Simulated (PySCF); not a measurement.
# The bond of KI, level by level

One job finds the state of KI, follows it along the bond with each method and fits the curves.

The runs use PySCF 2.14.0; K x2c-SVPall, I x2c-SVPall, spin-free X2C with a Gaussian nucleus.

## 1. Set-up

A driver script around PySCF takes these settings:

* atoms: K, I
* charge: 0
* basis: K x2c-SVPall, I x2c-SVPall
* Hamiltonian: spin-free X2C with a Gaussian nucleus
* basis functions: 60
* electrons treated: 72
* masses in u: 38.9637, 126.9045
* levels: PBE0, PBE, r²SCAN, BLYP, B3LYP, M06-2X, LC-ωPBE, HF, MP2, SCS-MP2, CCSD, CCSD(T)
* grid: 80 radial by 434 angular points
* occupations: held fixed by the projection of orbital angular momentum
* dissociation limit: K + I, each in its ground configuration
* starting distance in angstrom: 3.255
* values of 2S to try: 0, 2

Command:

```
$ OMP_NUM_THREADS=1 python dia.py task.json out
```

After this run come: PBE0 along the bond; Higher solutions at PBE0; PBE; r²SCAN; BLYP (GGA); B3LYP (global hybrid GGA); M06-2X (hybrid meta-GGA); LC-ωPBE (range-separated hybrid); RHF (mean field); MP2 and coupled cluster.

Before running it: what results should come out? Wanted: for each run, Re; ωe; De; μ.

The runs gave:

Lowest PBE0 solution found, without spin–orbit coupling: ¹Σ⁺ (singlet), closed shell. The other levels ran on it alone.

```
      level    Re (Å)  ωe (cm⁻¹)  De (eV)   μ (D)
        RHF     3.126      182.8     2.60  -11.62
    RHF-MP2     3.099      185.7     3.25     n/a
RHF-SCS-MP2     3.106      184.6     3.18     n/a
   RHF-CCSD     3.104      184.8     3.13     n/a
RHF-CCSD(T)     3.104      184.7     3.14     n/a
        PBE     3.059      185.7     3.31  -10.09
       BLYP     3.084      181.8     3.14   -9.91
     r²SCAN     3.069      188.4     3.47  -10.86
      B3LYP     3.069      186.7     3.24  -10.40
       PBE0     3.052      189.5     3.36  -10.63
     M06-2X     3.044      197.3     3.44  -10.94
    LC-ωPBE     3.046      191.4     3.44  -11.12
   measured  3.047844     186.53      n/a     n/a
```

De is counted to K + I in their ground configurations. A positive dipole means K(−)I(+).

Measured values: Huber and Herzberg, Constants of Diatomic Molecules, 1979.

Differences from the measured constants:

```
      level  Re (mÅ)  ωe (%)
        RHF      +78    -2.0
    RHF-MP2      +51    -0.5
RHF-SCS-MP2      +58    -1.0
   RHF-CCSD      +57    -0.9
RHF-CCSD(T)      +56    -1.0
        PBE      +11    -0.4
       BLYP      +36    -2.5
     r²SCAN      +22    +1.0
      B3LYP      +21    +0.1
       PBE0       +4    +1.6
     M06-2X       -4    +5.7
    LC-ωPBE       -2    +2.6
```

What this shows: Against the measured constants, the bond length is nearest at LC-ωPBE (-2 mÅ) and farthest at RHF (+78 mÅ); the wavenumber is nearest at B3LYP (+0.1 %) and farthest at M06-2X (+5.7 %). In a basis this small the correlated methods are far from their limit, so the ranking is that of method and basis together. Among the levels with a De in the table, it runs from 2.60 eV (RHF) to 3.47 eV (r²SCAN).

Correlated steps freeze 23 core orbitals. These are scalar-relativistic numbers at best; spin–orbit coupling would shift them, the dissociation energy most.

**Sources of the measured values.**

From Huber and Herzberg, Constants of Diatomic Molecules, 1979, for the gas: bond length Re 3.04784 Å; harmonic wavenumber ωe 186.53 cm⁻¹.
